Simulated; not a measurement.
**C2H4CuNS: a few dozen steps of dynamics**

Aim: follow C2H4CuNS for 50 steps with a Langevin thermostat (300 K) and see how far bonds stretch and how energy moves between motion and potential.

Computed with an electronic-structure code, Gaussian basis. Level: r2SCAN/def2-SVP with D3(BJ) dispersion.

### 1 Structure used throughout

An earlier PBE0-D4 in a triple-zeta def2 set relaxation fixed the geometry.

SMILES `CC#[N+][Cu-][SH]`, 9 atoms, charge 0, spin multiplicity 1.

Atoms are counted from 1 here; the program's logs count them from 0.

Bond lengths: C1–C2 1.443 Å, C1–H6 1.091 Å, C1–H7 1.091 Å, C1–H8 1.091 Å, C2–N3 1.146 Å, N3–Cu4 1.855 Å, Cu4–S5 2.128 Å, S5–H9 1.345 Å. Angles: C2–C1–H6 109.9°, C2–C1–H7 109.8°, C2–C1–H8 109.8°, H6–C1–H7 109.1°, H6–C1–H8 109.1°, H7–C1–H8 109.1°, C1–C2–N3 179.9°, C2–N3–Cu4 179.8°, N3–Cu4–S5 178.4°, Cu4–S5–H9 94.8°.

### 2 Dynamics

in.yaml

```yaml
crystal:
  periodic: [false, false, false]
  atoms:
    - {symbol: C, position_ang: [1.355072, -1.757618, 0.602420]}
    - {symbol: C, position_ang: [0.468353, -0.704154, 0.170792]}
    - {symbol: N, position_ang: [-0.237118, 0.131714, -0.172573]}
    - {symbol: Cu, position_ang: [-1.383387, 1.479529, -0.728634]}
    - {symbol: S, position_ang: [-2.724876, 2.986941, -1.403997]}
    - {symbol: H, position_ang: [0.940798, -2.254395, 1.481419]}
    - {symbol: H, position_ang: [1.475866, -2.489328, -0.198221]}
    - {symbol: H, position_ang: [2.331298, -1.339954, 0.854300]}
    - {symbol: H, position_ang: [-2.226006, 3.947244, -0.605506]}
basis:
  gaussian: {orbitals: def2-SVP}
hamiltonian: {xc: {name: r2SCAN}, dispersion: d3bj}
md: {timestep: 1 fs, n_steps: 50, ensemble: nvt_langevin, temperature: 300, initial_velocities: maxwell_boltzmann, friction: 0.01, seed: 576}
```

On the command line:

```sh
dft run in.yaml --threads 4 --pin off --events-out ev --progress --plain --max-ram 10444MiB
```

The log of the run:

```text
Warning: the engine holds no damping parameters fitted to this dispersion correction and functional, so the run takes those fitted to r2scan beside the three-body term, which d3bj leaves out (hamiltonian.dispersion, under Limitations)
Functional definition: r2SCAN
  name "r2SCAN"
  cite "Furness, Kaplan, Ning, Perdew & Sun, J. Phys. Chem. Lett. 11, 8208 (2020) doi:10.1021/acs.jpclett.0c02405"
  cite "Furness, Kaplan, Ning, Perdew & Sun, J. Phys. Chem. Lett. 11, 9248 (2020) doi:10.1021/acs.jpclett.0c03077"
  parent r2scan
  parameter k0 = 0.174
  parameter k1 = 0.065
  parameter a1 = 4.9479
  exchange = r2scan_x(k0 = k0, k1 = k1, a1 = a1)
  correlation = r2scan_c
1309 factors; their error is unknown
mean field evaluation 1: about -59083.4550 eV, gradient 6.1e1 eV
mean field evaluation 2: about -58607.1898 eV, gradient 4.9e2 eV
mean field evaluation 4: about -59088.8847 eV, gradient 3.5e1 eV
mean field evaluation 8: about -59091.0456 eV, gradient 2.7e-1 eV
mean field evaluation 16: about -59090.9856 eV, gradient 1.5e-3 eV
mean field -59090.98561065 eV, -2171.5536678828 hartree, gradient 1.6e-5 eV, S^2 0.000000; 0 other end points of the search recorded, 0 dependent functions left out
the calculation of the forces begins
reference -59090.98562968 eV, -2171.5536685820 hartree; 34, 34 occupied and 77, 77 virtual orbitals, 1309 factors
md step     0: t =     0.00 fs  T =   266.7 K  F+E_penalty+E_count = -59091.03601807 eV  E_kin = 0.310224 eV  (32 SCF iters)
these checks for a lower state are left out or cut short: starts, cluster_reference, orbital_swaps, neighbouring_geometries, increment
1309 factors; their error is unknown
mean field -59090.98867456 eV, -2171.5537804794 hartree, gradient 1.8e-5 eV, S^2 0.000000; 0 other end points of the search recorded, 0 dependent functions left out
the calculation of the forces begins
reference -59090.98869359 eV, -2171.5537811787 hartree; 34, 34 occupied and 77, 77 virtual orbitals, 1309 factors
md step     1: t =     1.00 fs  T =   260.3 K  F+E_penalty+E_count = -59091.03908684 eV  E_kin = 0.302852 eV  (35 SCF iters)
these checks for a lower state are left out or cut short: starts, cluster_reference, orbital_swaps, neighbouring_geometries, increment
1309 factors; their error is unknown
mean field evaluation 32: about -59090.9802 eV, gradient 1.0e-3 eV
mean field -59090.98020154 eV, -2171.5534691018 hartree, gradient 1.8e-5 eV, S^2 0.000000; 0 other end points of the search recorded, 0 dependent functions left out
the calculation of the forces begins
reference -59090.98022059 eV, -2171.5534698016 hartree; 34, 34 occupied and 77, 77 virtual orbitals, 1309 factors
md step     2: t =     2.00 fs  T =   277.2 K  F+E_penalty+E_count = -59091.03061433 eV  E_kin = 0.322504 eV  (35 SCF iters)
[... from here on, the SCF cycles and remarks between the steps are left out ...]
md step     3: t =     3.00 fs  T =   255.1 K  F+E_penalty+E_count = -59091.02063846 eV  E_kin = 0.296773 eV  (35 SCF iters)
md step     4: t =     4.00 fs  T =   252.1 K  F+E_penalty+E_count = -59091.01881815 eV  E_kin = 0.293322 eV  (34 SCF iters)
md step     5: t =     5.00 fs  T =   276.5 K  F+E_penalty+E_count = -59091.02450649 eV  E_kin = 0.321612 eV  (35 SCF iters)
md step     6: t =     6.00 fs  T =   278.3 K  F+E_penalty+E_count = -59091.02762533 eV  E_kin = 0.323732 eV  (35 SCF iters)
md step     7: t =     7.00 fs  T =   254.3 K  F+E_penalty+E_count = -59091.02411855 eV  E_kin = 0.295827 eV  (35 SCF iters)
md step     8: t =     8.00 fs  T =   253.4 K  F+E_penalty+E_count = -59091.02113000 eV  E_kin = 0.294740 eV  (35 SCF iters)
md step     9: t =     9.00 fs  T =   231.2 K  F+E_penalty+E_count = -59091.02246989 eV  E_kin = 0.269021 eV  (35 SCF iters)
md step    10: t =    10.00 fs  T =   238.9 K  F+E_penalty+E_count = -59091.03115308 eV  E_kin = 0.277892 eV  (35 SCF iters)
md step    11: t =    11.00 fs  T =   221.8 K  F+E_penalty+E_count = -59091.03467937 eV  E_kin = 0.258051 eV  (34 SCF iters)
md step    12: t =    12.00 fs  T =   210.0 K  F+E_penalty+E_count = -59091.01883687 eV  E_kin = 0.244307 eV  (35 SCF iters)
md step    13: t =    13.00 fs  T =   174.0 K  F+E_penalty+E_count = -59090.99086035 eV  E_kin = 0.202366 eV  (35 SCF iters)
md step    14: t =    14.00 fs  T =   166.8 K  F+E_penalty+E_count = -59090.97540267 eV  E_kin = 0.194068 eV  (34 SCF iters)
md step    15: t =    15.00 fs  T =   184.7 K  F+E_penalty+E_count = -59090.98179191 eV  E_kin = 0.214898 eV  (35 SCF iters)
md step    16: t =    16.00 fs  T =   189.4 K  F+E_penalty+E_count = -59090.99083530 eV  E_kin = 0.220350 eV  (35 SCF iters)
md step    17: t =    17.00 fs  T =   159.5 K  F+E_penalty+E_count = -59090.97909680 eV  E_kin = 0.185555 eV  (35 SCF iters)
md step    18: t =    18.00 fs  T =   143.6 K  F+E_penalty+E_count = -59090.95633904 eV  E_kin = 0.167023 eV  (33 SCF iters)
md step    19: t =    19.00 fs  T =   124.2 K  F+E_penalty+E_count = -59090.94835834 eV  E_kin = 0.144445 eV  (35 SCF iters)
md step    20: t =    20.00 fs  T =   152.1 K  F+E_penalty+E_count = -59090.96376914 eV  E_kin = 0.176935 eV  (35 SCF iters)
md step    21: t =    21.00 fs  T =   142.1 K  F+E_penalty+E_count = -59090.98386455 eV  E_kin = 0.165338 eV  (35 SCF iters)
md step    22: t =    22.00 fs  T =   149.2 K  F+E_penalty+E_count = -59090.98825813 eV  E_kin = 0.173601 eV  (35 SCF iters)
md step    23: t =    23.00 fs  T =   139.0 K  F+E_penalty+E_count = -59090.97679177 eV  E_kin = 0.161669 eV  (34 SCF iters)
md step    24: t =    24.00 fs  T =   136.9 K  F+E_penalty+E_count = -59090.97295604 eV  E_kin = 0.159266 eV  (35 SCF iters)
md step    25: t =    25.00 fs  T =   152.4 K  F+E_penalty+E_count = -59090.98179819 eV  E_kin = 0.177239 eV  (35 SCF iters)
md step    26: t =    26.00 fs  T =   147.2 K  F+E_penalty+E_count = -59090.98830217 eV  E_kin = 0.171196 eV  (35 SCF iters)
md step    27: t =    27.00 fs  T =   140.6 K  F+E_penalty+E_count = -59090.98306230 eV  E_kin = 0.163579 eV  (35 SCF iters)
md step    28: t =    28.00 fs  T =   135.6 K  F+E_penalty+E_count = -59090.97347260 eV  E_kin = 0.157752 eV  (35 SCF iters)
md step    29: t =    29.00 fs  T =   136.7 K  F+E_penalty+E_count = -59090.96783162 eV  E_kin = 0.159004 eV  (33 SCF iters)
md step    30: t =    30.00 fs  T =   125.2 K  F+E_penalty+E_count = -59090.96416711 eV  E_kin = 0.145640 eV  (35 SCF iters)
md step    31: t =    31.00 fs  T =   127.2 K  F+E_penalty+E_count = -59090.96295144 eV  E_kin = 0.147957 eV  (36 SCF iters)
md step    32: t =    32.00 fs  T =   152.1 K  F+E_penalty+E_count = -59090.97330545 eV  E_kin = 0.176984 eV  (36 SCF iters)
md step    33: t =    33.00 fs  T =   183.0 K  F+E_penalty+E_count = -59090.99710083 eV  E_kin = 0.212870 eV  (36 SCF iters)
md step    34: t =    34.00 fs  T =   227.6 K  F+E_penalty+E_count = -59091.01123031 eV  E_kin = 0.264763 eV  (34 SCF iters)
md step    35: t =    35.00 fs  T =   222.3 K  F+E_penalty+E_count = -59090.99910089 eV  E_kin = 0.258645 eV  (34 SCF iters)
md step    36: t =    36.00 fs  T =   233.7 K  F+E_penalty+E_count = -59090.97825802 eV  E_kin = 0.271926 eV  (34 SCF iters)
md step    37: t =    37.00 fs  T =   223.7 K  F+E_penalty+E_count = -59090.97338142 eV  E_kin = 0.260258 eV  (33 SCF iters)
md step    38: t =    38.00 fs  T =   259.4 K  F+E_penalty+E_count = -59090.99130525 eV  E_kin = 0.301801 eV  (34 SCF iters)
md step    39: t =    39.00 fs  T =   272.2 K  F+E_penalty+E_count = -59091.01168944 eV  E_kin = 0.316606 eV  (34 SCF iters)
md step    40: t =    40.00 fs  T =   256.8 K  F+E_penalty+E_count = -59091.01318066 eV  E_kin = 0.298750 eV  (35 SCF iters)
md step    41: t =    41.00 fs  T =   246.4 K  F+E_penalty+E_count = -59090.99375305 eV  E_kin = 0.286601 eV  (35 SCF iters)
md step    42: t =    42.00 fs  T =   222.0 K  F+E_penalty+E_count = -59090.96446335 eV  E_kin = 0.258306 eV  (34 SCF iters)
md step    43: t =    43.00 fs  T =   215.3 K  F+E_penalty+E_count = -59090.95263701 eV  E_kin = 0.250432 eV  (35 SCF iters)
md step    44: t =    44.00 fs  T =   247.3 K  F+E_penalty+E_count = -59090.96926721 eV  E_kin = 0.287706 eV  (34 SCF iters)
md step    45: t =    45.00 fs  T =   291.6 K  F+E_penalty+E_count = -59090.99070444 eV  E_kin = 0.339175 eV  (34 SCF iters)
md step    46: t =    46.00 fs  T =   293.3 K  F+E_penalty+E_count = -59090.99445738 eV  E_kin = 0.341230 eV  (34 SCF iters)
md step    47: t =    47.00 fs  T =   262.1 K  F+E_penalty+E_count = -59090.97145970 eV  E_kin = 0.304925 eV  (34 SCF iters)
md step    48: t =    48.00 fs  T =   256.4 K  F+E_penalty+E_count = -59090.94051920 eV  E_kin = 0.298232 eV  (35 SCF iters)
md step    49: t =    49.00 fs  T =   261.0 K  F+E_penalty+E_count = -59090.92348034 eV  E_kin = 0.303575 eV  (35 SCF iters)
these checks for a lower state are left out or cut short: starts, cluster_reference, orbital_swaps, neighbouring_geometries, increment
1309 factors; their error is unknown
mean field -59090.87512889 eV, -2171.5496077528 hartree, gradient 9.1e-6 eV, S^2 0.000000; 0 other end points of the search recorded, 0 dependent functions left out
the calculation of the forces begins
reference -59090.87514822 eV, -2171.5496084633 hartree; 34, 34 occupied and 77, 77 virtual orbitals, 1309 factors
1309 factors; their error is unknown
mean field evaluation 416: about -59083.4605 eV, gradient 6.0e1 eV
mean field -59090.87512889 eV, -2171.5496077528 hartree, gradient 1.3e-5 eV, S^2 0.000000; 1 other end points of the search recorded, 0 dependent functions left out
the calculation of the forces begins
reference -59090.87514822 eV, -2171.5496084633 hartree; 34, 34 occupied and 77, 77 virtual orbitals, 1309 factors
md step    50: t =    50.00 fs  T =   264.9 K  F+E_penalty+E_count = -59090.92526235 eV  E_kin = 0.308189 eV  (33 SCF iters)
Total energy: -59090.92528168 eV, -2171.5514508341 hartree
Atom 0 at     1.435431    -1.539216     0.836834 Å, force    -0.378950     0.252326     1.199815 eV/Å
Atom 1 at     0.525958    -0.585968     0.226712 Å, force    -0.952058     0.884837    -0.622634 eV/Å
Atom 2 at    -0.232177     0.218693    -0.187688 Å, force     0.771041    -0.955014     0.525853 eV/Å
Atom 3 at    -1.423948     1.507894    -0.783604 Å, force     0.716965    -0.586635     0.350882 eV/Å
Atom 4 at    -2.599506     2.991613    -1.661207 Å, force    -0.173593    -0.064605    -1.085435 eV/Å
Atom 5 at     0.893241    -2.104418     1.650062 Å, force     0.480569     0.658135    -0.365764 eV/Å
Atom 6 at     1.820689    -2.308691     0.189695 Å, force     0.073150    -0.387140    -0.969189 eV/Å
Atom 7 at     2.325790    -1.001118     1.228857 Å, force    -0.382522    -0.159844     0.160159 eV/Å
Atom 8 at    -2.970270     3.710481    -0.615762 Å, force    -0.154603     0.357939     0.806313 eV/Å
Dipole moment:     1.173219    -1.300615     0.922138 e Å
```

Run time: 53 s. Hardware: 4 threads of AMD EPYC 9R45, shared host.

### 3 The trajectory

One row in 4; energies are counted from the first frame:

```
time (fs)  T (K)  potential (meV)  Cu4–S5 (Å)
      0.0    267              0.0       2.128
      4.0    252             17.2       2.146
      8.0    253             14.9       2.165
     12.0    210             17.2       2.180
     16.0    189             45.2       2.187
     20.0    152             72.2       2.195
     24.0    137             63.1       2.198
     28.0    136             62.5       2.196
     32.0    152             62.7       2.188
     36.0    234             57.8       2.172
     40.0    257             22.8       2.148
     44.0    247             66.8       2.122
     48.0    256             95.5       2.099
```

Positions (Å) and forces (eV/Å) at 50.0 fs:

```xyz
9

C     1.435   -1.539    0.837   -0.379    0.252    1.200
C     0.526   -0.586    0.227   -0.952    0.885   -0.623
N    -0.232    0.219   -0.188    0.771   -0.955    0.526
Cu   -1.424    1.508   -0.784    0.717   -0.587    0.351
S    -2.600    2.992   -1.661   -0.174   -0.065   -1.085
H     0.893   -2.104    1.650    0.481    0.658   -0.366
H     1.821   -2.309    0.190    0.073   -0.387   -0.969
H     2.326   -1.001    1.229   -0.383   -0.160    0.160
H    -2.970    3.710   -0.616   -0.155    0.358    0.806
```

### 4 Summary of results

| quantity | value |
| --- | --- |
| length | 50 steps of 1.0 fs |
| temperature, first and last frame | 267, 265 K |
| temperature, second half | mean 214 K, from 125 to 293 K |
| swing of the potential | 116 meV |
| range of Cu4–S5 | 2.087 to 2.198 Å |

What this shows: The first value differs from the one set because the log counts other degrees of freedom than the draw of velocities did. Cu4–S5 swings most, by 0.11 Å; no bond breaks. A run of 50 fs gives no averages.
